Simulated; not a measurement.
Program: an electronic-structure code.

Input:

```yaml
crystal:
  lattice:
    - [-2.999378, -5.195075, 0.0]
    - [4.499067, -2.597538, 0.0]
    - [0.0, 0.0, 5.888183]
  atoms:
    - { symbol: W, position: [0.74320926, 0.43757002, -0.02838272] }
    - { symbol: C, position: [0.50648764, 0.67121686, 0.22221376] }
    - { symbol: W, position: [0.82251075, 0.50740031, 0.48806851] }
    - { symbol: C, position: [0.49951564, 0.67588854, 0.73505311] }
    - { symbol: W, position: [0.52496168, -0.01718104, 0.03216107] }
    - { symbol: C, position: [0.35171411, 0.19977921, 0.28343537] }
    - { symbol: W, position: [0.55166516, 0.01182417, 0.52653911] }
    - { symbol: C, position: [0.3063974, 0.16844253, 0.75510038] }
    - { symbol: W, position: [0.25876653, 0.48547893, -0.02817112] }
    - { symbol: C, position: [-0.0134435, 0.64735501, 0.22354066] }
    - { symbol: W, position: [0.2752066, 0.51144818, 0.49558521] }
    - { symbol: C, position: [0.03387726, 0.6225727, 0.75806521] }
    - { symbol: W, position: [0.0161899, -0.0210235, -0.02656824] }
    - { symbol: C, position: [0.73161778, 0.14876059, 0.25467161] }
    - { symbol: W, position: [0.06976375, 0.01125129, 0.51073091] }
    - { symbol: C, position: [0.74064634, 0.13667625, 0.7683921] }
basis:
  ecutwfc: 420.0
kpoints:
  mp_grid: { grid: [3, 3, 3] }
hamiltonian:
  xc: pbe
  pseudopotentials: { kind: paw, paw: { folder: soft_1 } }
scf:
  occupations: { method: fermi_dirac, width: 0.3 }
  lower_state_search: "off"
  max_iter: 61
md:
  timestep: -0.5
  n_steps: 25
  ensemble: nvt_langevin
  temperature: 2800.0
  initial_velocities: maxwell_boltzmann
  seed: 643569
  friction: 0.02
```

Command:

```bash
$ dft run input.yaml --threads 2 --pin off --max-ram 5120MiB --backend cpu --events-out ev --progress --plain --runs-dir out
```

Task: What happens when this is run?

Result: The input was rejected before any iteration.

```
Error: invalid value for `md.timestep`: must be finite and > 0; got -0.5 fs
```

Run time: a run of the PBE dynamics calculation behind this (16 atoms in its input) lasted 0.03 s of wall time on 2 threads of Arm Neoverse V1. The host was shared, so the time is rough. The program was a development build.
